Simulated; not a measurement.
**Te2Mo: a Mo vacancy**

What does a Mo vacancy do to the electrons of Te2Mo? The defect is relaxed in a supercell and its densities are compared with the perfect crystal's.

Method: DFT PBE, scalar-relativistic, plane waves, PAW.

**1. Starting point**

It takes space group P-6m2 (No. 187, hexagonal). The conventional cell has a = 3.560 Å, b = 3.560 Å, c = 17.524 Å, α = 90.00°, β = 90.00°, γ = 120.00°. Te (site symmetry 3m) has 3 Mo at 2.73 Å as nearest neighbours. Around Mo (site symmetry -6m2) lie 6 Te at 2.73 Å.

Coordinates:

```
CELL_PARAMETERS angstrom
7.12046 12.33301 0.00000
14.24093 0.00000 0.00000
1.78012 3.08325 -17.52406
ATOMIC_POSITIONS crystal
Te 0.89113 0.41667 0.10214
Te 0.14113 0.41667 0.10214
Te 0.14113 0.16667 0.10214
Te 0.39113 0.91667 0.10214
Te 0.64113 0.91667 0.10214
Te 0.89113 0.91667 0.10214
Te 0.14113 0.91667 0.10214
Te 0.64113 0.66667 0.10214
Te 0.89113 0.66667 0.10214
Te 0.14113 0.66667 0.10214
Te 0.39113 0.41667 0.10214
Te 0.64113 0.41667 0.10214
Te 0.39113 0.16667 0.10214
Te 0.64113 0.16667 0.10214
Te 0.89113 0.16667 0.10214
Te 0.39113 0.66667 0.10214
Te 0.69220 0.41667 0.89786
Te 0.94220 0.41667 0.89786
Te 0.94220 0.16667 0.89786
Te 0.19220 0.91667 0.89786
Te 0.44220 0.91667 0.89786
Te 0.69220 0.91667 0.89786
Te 0.94220 0.91667 0.89786
Te 0.44220 0.66667 0.89786
Te 0.69220 0.66667 0.89786
Te 0.94220 0.66667 0.89786
Te 0.19220 0.41667 0.89786
Te 0.44220 0.41667 0.89786
Te 0.19220 0.16667 0.89786
Te 0.44220 0.16667 0.89786
Te 0.69220 0.16667 0.89786
Te 0.19220 0.66667 0.89786
Mo 0.50000 0.50000 0.00000
Mo 0.75000 0.50000 0.00000
Mo 0.75000 0.25000 0.00000
Mo 0.00000 0.00000 0.00000
Mo 0.25000 0.00000 0.00000
Mo 0.50000 0.00000 0.00000
Mo 0.75000 0.00000 0.00000
Mo 0.25000 0.75000 0.00000
Mo 0.50000 0.75000 0.00000
Mo 0.75000 0.75000 0.00000
Mo 0.00000 0.50000 0.00000
Mo 0.25000 0.50000 0.00000
Mo 0.00000 0.25000 0.00000
Mo 0.25000 0.25000 0.00000
Mo 0.50000 0.25000 0.00000
Mo 0.00000 0.75000 0.00000
```

The runs take a perfect supercell of 48 atoms; the defect goes to fractional position (0.500, 0.500, 0.000).

**2. The perfect supercell**

input.yaml

```yaml
crystal:
  lattice:
    - [7.120464, 12.333008, 0.0]
    - [14.24093, 0.0, 0.0]
    - [1.780116, 3.083252, -17.524058]
  atoms:
    - { symbol: Te, position: [0.891131, 0.416666, 0.102144] }
    - { symbol: Te, position: [0.141131, 0.416666, 0.102144] }
    - { symbol: Te, position: [0.141131, 0.166666, 0.102144] }
    - { symbol: Te, position: [0.391131, 0.916666, 0.102144] }
    - { symbol: Te, position: [0.641131, 0.916666, 0.102144] }
    - { symbol: Te, position: [0.891131, 0.916666, 0.102144] }
    - { symbol: Te, position: [0.141131, 0.916666, 0.102144] }
    - { symbol: Te, position: [0.641131, 0.666666, 0.102144] }
    - { symbol: Te, position: [0.891131, 0.666666, 0.102144] }
    - { symbol: Te, position: [0.141131, 0.666666, 0.102144] }
    - { symbol: Te, position: [0.391131, 0.416666, 0.102144] }
    - { symbol: Te, position: [0.641131, 0.416666, 0.102144] }
    - { symbol: Te, position: [0.391131, 0.166666, 0.102144] }
    - { symbol: Te, position: [0.641131, 0.166666, 0.102144] }
    - { symbol: Te, position: [0.891131, 0.166666, 0.102144] }
    - { symbol: Te, position: [0.391131, 0.666666, 0.102144] }
    - { symbol: Te, position: [0.692203, 0.416666, 0.897856] }
    - { symbol: Te, position: [0.942203, 0.416666, 0.897856] }
    - { symbol: Te, position: [0.942203, 0.166666, 0.897856] }
    - { symbol: Te, position: [0.192203, 0.916666, 0.897856] }
    - { symbol: Te, position: [0.442203, 0.916666, 0.897856] }
    - { symbol: Te, position: [0.692203, 0.916666, 0.897856] }
    - { symbol: Te, position: [0.942203, 0.916666, 0.897856] }
    - { symbol: Te, position: [0.442203, 0.666666, 0.897856] }
    - { symbol: Te, position: [0.692203, 0.666666, 0.897856] }
    - { symbol: Te, position: [0.942203, 0.666666, 0.897856] }
    - { symbol: Te, position: [0.192203, 0.416666, 0.897856] }
    - { symbol: Te, position: [0.442203, 0.416666, 0.897856] }
    - { symbol: Te, position: [0.192203, 0.166666, 0.897856] }
    - { symbol: Te, position: [0.442203, 0.166666, 0.897856] }
    - { symbol: Te, position: [0.692203, 0.166666, 0.897856] }
    - { symbol: Te, position: [0.192203, 0.666666, 0.897856] }
    - { symbol: Mo, position: [0.5, 0.5, 0.0] }
    - { symbol: Mo, position: [0.75, 0.5, 0.0] }
    - { symbol: Mo, position: [0.75, 0.25, 0.0] }
    - { symbol: Mo, position: [0.0, 0.0, 0.0] }
    - { symbol: Mo, position: [0.25, 0.0, 0.0] }
    - { symbol: Mo, position: [0.5, 0.0, 0.0] }
    - { symbol: Mo, position: [0.75, 0.0, 0.0] }
    - { symbol: Mo, position: [0.25, 0.75, 0.0] }
    - { symbol: Mo, position: [0.5, 0.75, 0.0] }
    - { symbol: Mo, position: [0.75, 0.75, 0.0] }
    - { symbol: Mo, position: [0.0, 0.5, 0.0] }
    - { symbol: Mo, position: [0.25, 0.5, 0.0] }
    - { symbol: Mo, position: [0.0, 0.25, 0.0] }
    - { symbol: Mo, position: [0.25, 0.25, 0.0] }
    - { symbol: Mo, position: [0.5, 0.25, 0.0] }
    - { symbol: Mo, position: [0.0, 0.75, 0.0] }
basis:
  ecutwfc: 420
  fft_grid_basis: typed
kpoints:
  mp_grid: { grid: [1, 1, 1] }
hamiltonian:
  xc: pbe
  pseudopotentials: { kind: paw }
scf:
  occupations: { method: gaussian, width: 0.05 }
output:
  forces: true
  stress: false
  eigenvalues: true
  bader: false
  write_density: true
  volumetric_format: npy
```

Started as:

```sh
$ dft run input.yaml --threads 8 --pin off --max-ram 16384MiB --backend cpu --events-out ev --progress --plain --runs-dir out
```

What it wrote, shortened:

```text
Warning: RAYON_NUM_THREADS=8 ignored (pool sized by the plan → 8); use --threads N
[...]
Pseudopotentials: kind: paw
Pseudopotential: Te, paw, valence charge 16, recommended cutoff 420 eV (normal), Te.paw
Pseudopotential: Mo, paw, valence charge 14, recommended cutoff 420 eV (normal), Mo.paw
Functional definition: PBE
[...]
Crystal: 48 atoms, lattice volume = 3077.812 Å³
Basis set: ecut = 420 eV, 60145 PW (Γ), exchange–correlation on 192×192×240 points (8 copies of the dense FFT grid, shifted against one another)
Bands: 442, of which v1, the nominal top of the filled ones, is band 368 counted from 1 (367 counted from 0)
Symmetry: 32 space group operations
[...]
SCF iter   8: F=-302668.354061 eV  HF=-302668.354061 eV  |F-HF|=2.44e-9  |Δ(HF+E_count)|=   3.38e-7  Δρ=5.20e-7  dr2=1.30e-8  ethr=1.36e-11  ⟨swp⟩=12.0  Hψ=2058  notcnv=0
[...]
SCF converged after 8 iterations
Free energy (F): -302668.354061 eV
[...]
E sigma→0 (E₀):  -302668.354061 eV
Fermi energy:    2.338846 eV
[...]
--- Forces (eV/Å), atoms counted from 1 ---
  atom   1  Te     0.00004971    -0.00002625    -0.22619018
  atom   2  Te     0.00004971    -0.00002625    -0.22619018
  atom   3  Te     0.00004971    -0.00002625    -0.22619018
  atom   4  Te     0.00004971    -0.00002625    -0.22619018
  atom   5  Te     0.00004971    -0.00002625    -0.22619018
  atom   6  Te     0.00004971    -0.00002625    -0.22619018
  atom   7  Te     0.00004971    -0.00002625    -0.22619018
  atom   8  Te     0.00004971    -0.00002625    -0.22619018
[...]
--- Band table (eV) ---
[...]
```

It took 33 s on 8 threads of Arm Neoverse N1, shared host; peak memory 3.8 GiB.

**3. Relaxing the defect cell**

Atoms within 3.2 Å of the site are nudged at random by about 0.03 Å and given small starting moments, so that symmetry and spin can break.

Changes to input.yaml since step 2:

```diff
@@ -16,4 +16,4 @@
     - { symbol: Te, position: [0.141131, 0.666666, 0.102144] }
-    - { symbol: Te, position: [0.391131, 0.416666, 0.102144] }
-    - { symbol: Te, position: [0.641131, 0.416666, 0.102144] }
+    - { symbol: Te, position: [0.389678353, 0.4174279926, 0.1055942399], spin: 0.5 }
+    - { symbol: Te, position: [0.6419543541, 0.4153276717, 0.1016230283], spin: 0.5 }
     - { symbol: Te, position: [0.391131, 0.166666, 0.102144] }
@@ -21,4 +21,4 @@
     - { symbol: Te, position: [0.891131, 0.166666, 0.102144] }
-    - { symbol: Te, position: [0.391131, 0.666666, 0.102144] }
-    - { symbol: Te, position: [0.692203, 0.416666, 0.897856] }
+    - { symbol: Te, position: [0.3903798128, 0.6699909906, 0.1015431134], spin: 0.5 }
+    - { symbol: Te, position: [0.6896359926, 0.4154699375, 0.9018947104], spin: 0.5 }
     - { symbol: Te, position: [0.942203, 0.416666, 0.897856] }
@@ -29,3 +29,3 @@
     - { symbol: Te, position: [0.942203, 0.916666, 0.897856] }
-    - { symbol: Te, position: [0.442203, 0.666666, 0.897856] }
+    - { symbol: Te, position: [0.4418962611, 0.6694935608, 0.8958185527], spin: 0.5 }
     - { symbol: Te, position: [0.692203, 0.666666, 0.897856] }
@@ -33,3 +33,3 @@
     - { symbol: Te, position: [0.192203, 0.416666, 0.897856] }
-    - { symbol: Te, position: [0.442203, 0.416666, 0.897856] }
+    - { symbol: Te, position: [0.4429427163, 0.4163929329, 0.8969999407], spin: 0.5 }
     - { symbol: Te, position: [0.192203, 0.166666, 0.897856] }
@@ -38,3 +38,2 @@
     - { symbol: Te, position: [0.192203, 0.666666, 0.897856] }
-    - { symbol: Mo, position: [0.5, 0.5, 0.0] }
     - { symbol: Mo, position: [0.75, 0.5, 0.0] }
@@ -54,2 +53,4 @@
     - { symbol: Mo, position: [0.0, 0.75, 0.0] }
+magnetization:
+  spin_polarized: true
 basis:
@@ -67,5 +68,10 @@
   stress: false
-  eigenvalues: true
+  eigenvalues: false
   bader: false
-  write_density: true
+  write_density: false
   volumetric_format: npy
+  populations: true
+relax:
+  adjacent_minimum: "off"
+  max_steps: 30
+  f_tol: 0.05
```

Started as:

```sh
$ dft run input.yaml --threads 8 --pin off --max-ram 16384MiB --backend cpu --events-out ev --progress --plain --runs-dir out
```

What it wrote:

```text
settings of this run that can trade accuracy for cost: output.eigenvalues: false. Do not mix this run's numbers with those of runs without the same settings; the input reference describes each key
Warning: RAYON_NUM_THREADS=8 ignored (pool sized by the plan → 8); use --threads N
Engine: dft, aarch64-unknown-linux-gnu
[... 4 set-up lines as earlier in the session ...]
  parameter kappa = 0.804
  parameter beta = 0.06672455060314922
  exchange = pbe_x(kappa = kappa, mu = beta*pi^2/3)
  correlation = pbe_c(beta = beta)
Crystal: 47 atoms, lattice volume = 3077.812 Å³
Basis set: ecut = 420 eV, 60145 PW (Γ), exchange–correlation on 192×192×240 points (8 copies of the dense FFT grid, shifted against one another)
Bands: 435, of which v1, the nominal top of the filled ones, is band 361 counted from 1 (360 counted from 0)
Symmetry: 1 space group operations
Space group: P1 (ITA 1), of the structure as read, at distance tolerance 1.5e-4 Å
Magnetic group: BNS 1.1 (UNI 1), of the structure as read, at distance tolerance 1.5e-4 Å
k-points: 1
Non-local potential: Te, projectors of the file, l = 0: 2, l = 1: 2, l = 2: 2, l = 3: 2
Non-local potential: Mo, projectors of the file, l = 0: 3, l = 1: 2, l = 2: 2, l = 3: 1
PAW form: soft (Blöchl's): semilocal exchange-correlation on the pseudo side does not see the compensation charge
PAW one-centre angular grid: Te, 590 points (default); XC on 64 Gauss nodes
PAW one-centre angular grid: Mo, 590 points (default); XC on 64 Gauss nodes
Initial density: superposition of atomic densities (neutral atoms: chi_scale 0, normalization atom)
Starting moments: Σ|m| = 3 μB on 6 of 47 sites
Initial wavefunctions: pseudopotential atomic-orbital guess
Functional: x = pbe(κ = 0.804, μ = 0.2195149727645171), c = pbe(β = 0.06672455060314922)
SCF iter   1: F=—  HF=-297717.113038 eV  |F-HF|=—  |Δ(HF+E_count)|=         —  Δρ=1.57e-2 (↑1.44e-2 ↓1.57e-2)  dr2=3.77e1  dr2_m=1.05e-1  M=3.877 μB ∫|m|=3.896 μB  β_m=0.30  ethr=3.10e-3  ⟨swp⟩=8.0  Hψ=3576  notcnv=0  defer=16
Mixer restart at iter 1: flushing history
preconditioner: auto → LDOS  [metal: Δε(μ)=0.044 eV  Ē_g=7.411 eV  σ=0.050 eV  W_gap=0.46  n_scr=500 (ndim 8)  ℏωp=11.2 eV  f_vac=0.574  D(μ)=26.58/eV (n_scr^D=98)]
spin=Collinear: LDOS preconditioning applied to the charge; magnetization (m = ρ↑ − ρ↓) channel mixes plain (no charge-response kernel on spin).
SCF iter   2: F=—  HF=-297709.742912 eV  |F-HF|=—  |Δ(HF+E_count)|=    7.37e0  Δρ=8.58e-3 (↑7.25e-3 ↓8.58e-3)  dr2=8.83e0  dr2_m=7.15e-2  M=3.993 μB ∫|m|=4.032 μB  β_m=0.40  ethr=3.10e-3  ⟨swp⟩=3.0  Hψ=1258  notcnv=0  defer=112
SCF iter   3: F=—  HF=-297708.245623 eV  |F-HF|=—  |Δ(HF+E_count)|=    1.50e0  Δρ=4.66e-3 (↑3.92e-3 ↓4.66e-3)  dr2=2.68e0  dr2_m=2.96e-2  M=4.000 μB ∫|m|=4.101 μB  β_m=0.42  ethr=1.22e-3  ⟨swp⟩=2.0  Hψ=1118  notcnv=0  defer=112
SCF iter   4: F=—  HF=-297708.082249 eV  |F-HF|=—  |Δ(HF+E_count)|=   1.63e-1  Δρ=2.84e-3 (↑2.28e-3 ↓2.84e-3)  dr2=1.29e0  dr2_m=1.30e-2  M=4.000 μB ∫|m|=4.165 μB  β_m=0.44  ethr=3.72e-4  ⟨swp⟩=2.5  Hψ=1189  notcnv=0  defer=112
SCF iter   5: F=—  HF=-297708.072486 eV  |F-HF|=—  |Δ(HF+E_count)|=   9.76e-3  Δρ=1.52e-3 (↑1.32e-3 ↓1.52e-3)  dr2=3.75e-1  dr2_m=5.28e-3  M=4.000 μB ∫|m|=4.241 μB  β_m=0.44  ethr=1.79e-4  ⟨swp⟩=2.0  Hψ=1036  notcnv=0  defer=112
SCF iter   6: F=—  HF=-297708.081729 eV  |F-HF|=—  |Δ(HF+E_count)|=   9.24e-3  Δρ=9.44e-4 (↑8.06e-4 ↓9.44e-4)  dr2=1.52e-1  dr2_m=2.42e-3  M=4.000 μB ∫|m|=4.310 μB  β_m=0.46  ethr=5.19e-5  ⟨swp⟩=2.0  Hψ=1005  notcnv=0  defer=112
SCF iter   7: F=—  HF=-297708.093155 eV  |F-HF|=—  |Δ(HF+E_count)|=         —  Δρ=7.05e-4 (↑6.44e-4 ↓7.05e-4)  dr2=1.24e-1  dr2_m=1.21e-3  M=4.000 μB ∫|m|=4.366 μB  β_m=0.46  ethr=2.11e-5  ⟨swp⟩=2.0  Hψ=1036  notcnv=0  defer=112
[... 114 lines left out ...]
    - { symbol: Te, position: [0.9447253465074212, 0.41539866766657974, 0.8947807210510927] }
    - { symbol: Te, position: [0.9459731573927871, 0.16601457047579715, 0.893772234520014] }
    - { symbol: Te, position: [0.19218329295840192, 0.9195092954178439, 0.8942629266404793] }
    - { symbol: Te, position: [0.44148498468208064, 0.9187961375909448, 0.8949388883623866] }
    - { symbol: Te, position: [0.6908433413888535, 0.9168444772103799, 0.8980799338327229] }
    - { symbol: Te, position: [0.9426880372586219, 0.917123347699931, 0.8979586946106045] }
    - { symbol: Te, position: [0.43857997098040924, 0.6673713484177894, 0.9036073304986577] }
    - { symbol: Te, position: [0.691367888601982, 0.6658159527973183, 0.8967130727513482] }
    - { symbol: Te, position: [0.9423203577112794, 0.6654789374309817, 0.8981018412306913] }
    - { symbol: Te, position: [0.19281113447224893, 0.4148955916732868, 0.8934475087791508] }
    - { symbol: Te, position: [0.44467941720156723, 0.42189755347676516, 0.9131349039935528] }
    - { symbol: Te, position: [0.19183131447587642, 0.16717352002455732, 0.8997566507473045] }
    - { symbol: Te, position: [0.44123399970429117, 0.16633872420771362, 0.8931824400732824] }
    - { symbol: Te, position: [0.6929382481468986, 0.16610324802134246, 0.8964635409878481] }
    - { symbol: Te, position: [0.19243307342649604, 0.6669325208276445, 0.8963536206537245] }
    - { symbol: Mo, position: [0.7567208174606124, 0.4992846110664264, 4.788392422667844e-5] }
    - { symbol: Mo, position: [0.7603768826821004, 0.23925685064393876, -5.553527932846038e-6] }
    - { symbol: Mo, position: [0.0018398350975262286, 0.0027318948596935172, 7.14052018560749e-5] }
    - { symbol: Mo, position: [0.2516782422987626, -0.0037747197196953963, 0.00011541266399984728] }
    - { symbol: Mo, position: [0.49517116403664485, 0.0038143751166635764, 9.61724336418336e-5] }
    - { symbol: Mo, position: [0.749596776971276, 0.0006662268480117084, 6.698051422953815e-5] }
    - { symbol: Mo, position: [0.24028460503621343, 0.7594744846507129, 0.00012543619346977003] }
    - { symbol: Mo, position: [0.4990109348716408, 0.7570340196542632, 0.00014586169321749616] }
    - { symbol: Mo, position: [0.7488068234113786, 0.7489528607568016, 0.00010990026561594587] }
    - { symbol: Mo, position: [0.0032833139127388597, 0.49537821217263445, 0.0001223966548421553] }
    - { symbol: Mo, position: [0.23842651074205756, 0.5012187088372544, 5.352126106412189e-5] }
    - { symbol: Mo, position: [-0.004411599310557098, 0.2519718030711682, 6.545147460282554e-5] }
    - { symbol: Mo, position: [0.2529028253242719, 0.25288630370144377, 7.52075121822829e-5] }
    - { symbol: Mo, position: [0.5011587020428295, 0.23747083242311923, 6.24539818708861e-5] }
    - { symbol: Mo, position: [0.0009448564127854335, 0.7495508464598911, 6.792692951002963e-5] }
--- Löwdin populations: 47 sites ---
  site symbol       q [e]    m [muB]
     0     Te     15.8825     0.0034
     1     Te     15.8912    -0.0001
     2     Te     15.8945     0.0017
     3     Te     15.8793     0.0022
     4     Te     15.8947     0.0098
     5     Te     15.8914     0.0126
     6     Te     15.8763    -0.0036
     7     Te     15.8950    -0.0195
     8     Te     15.8950     0.0086
     9     Te     15.8979    -0.0187
    10     Te     15.8575    -0.0254
    11     Te     15.9581     0.2680
    12     Te     15.8900    -0.0016
    13     Te     15.8974    -0.0178
    14     Te     15.8784    -0.0037
    15     Te     15.9688     0.3221
    16     Te     15.9590     0.2742
    17     Te     15.8821     0.0034
    18     Te     15.8778    -0.0037
    19     Te     15.8769    -0.0037
    20     Te     15.8797     0.0022
    21     Te     15.8945     0.0097
    22     Te     15.8915     0.0127
    23     Te     15.9687     0.3184
    24     Te     15.8949    -0.0195
    25     Te     15.8953     0.0087
    26     Te     15.8910    -0.0003
    27     Te     15.8579    -0.0253
    28     Te     15.8945     0.0016
    29     Te     15.8898    -0.0016
    30     Te     15.8976    -0.0179
    31     Te     15.8978    -0.0184
    32     Mo     13.9998     0.3981
    33     Mo     14.0029     0.3849
    34     Mo     14.0331     0.1167
    35     Mo     14.0273    -0.0048
    36     Mo     14.0295     0.0271
    37     Mo     14.0302     0.0746
    38     Mo     14.0013     0.3564
    39     Mo     13.9989     0.3758
    40     Mo     14.0277     0.0514
    41     Mo     14.0279     0.0066
    42     Mo     14.0144     0.5148
    43     Mo     14.0274    -0.0138
    44     Mo     14.0284    -0.0430
    45     Mo     14.0152     0.5170
    46     Mo     14.0295     0.0711
  spilling = 0.004169 (of n_electrons = 722.000000)
settings of this run that can trade accuracy for cost: output.eigenvalues: false. Do not mix this run's numbers with those of runs without the same settings; the input reference describes each key
```

Wall time 13 min (8 threads of Arm Neoverse N1, shared host); peak memory 6.5 GiB.

```tsv
step	energy from step 1 (eV)	largest force component (eV/Å)
1	0.000	0.496
2	0.135	0.668
3	-0.240	0.274
4	-0.321	0.293
5	-0.386	0.307
6	-0.415	0.170
7	-0.430	0.079
8	-0.434	0.044
```

(Continued in part 2 of 4.)
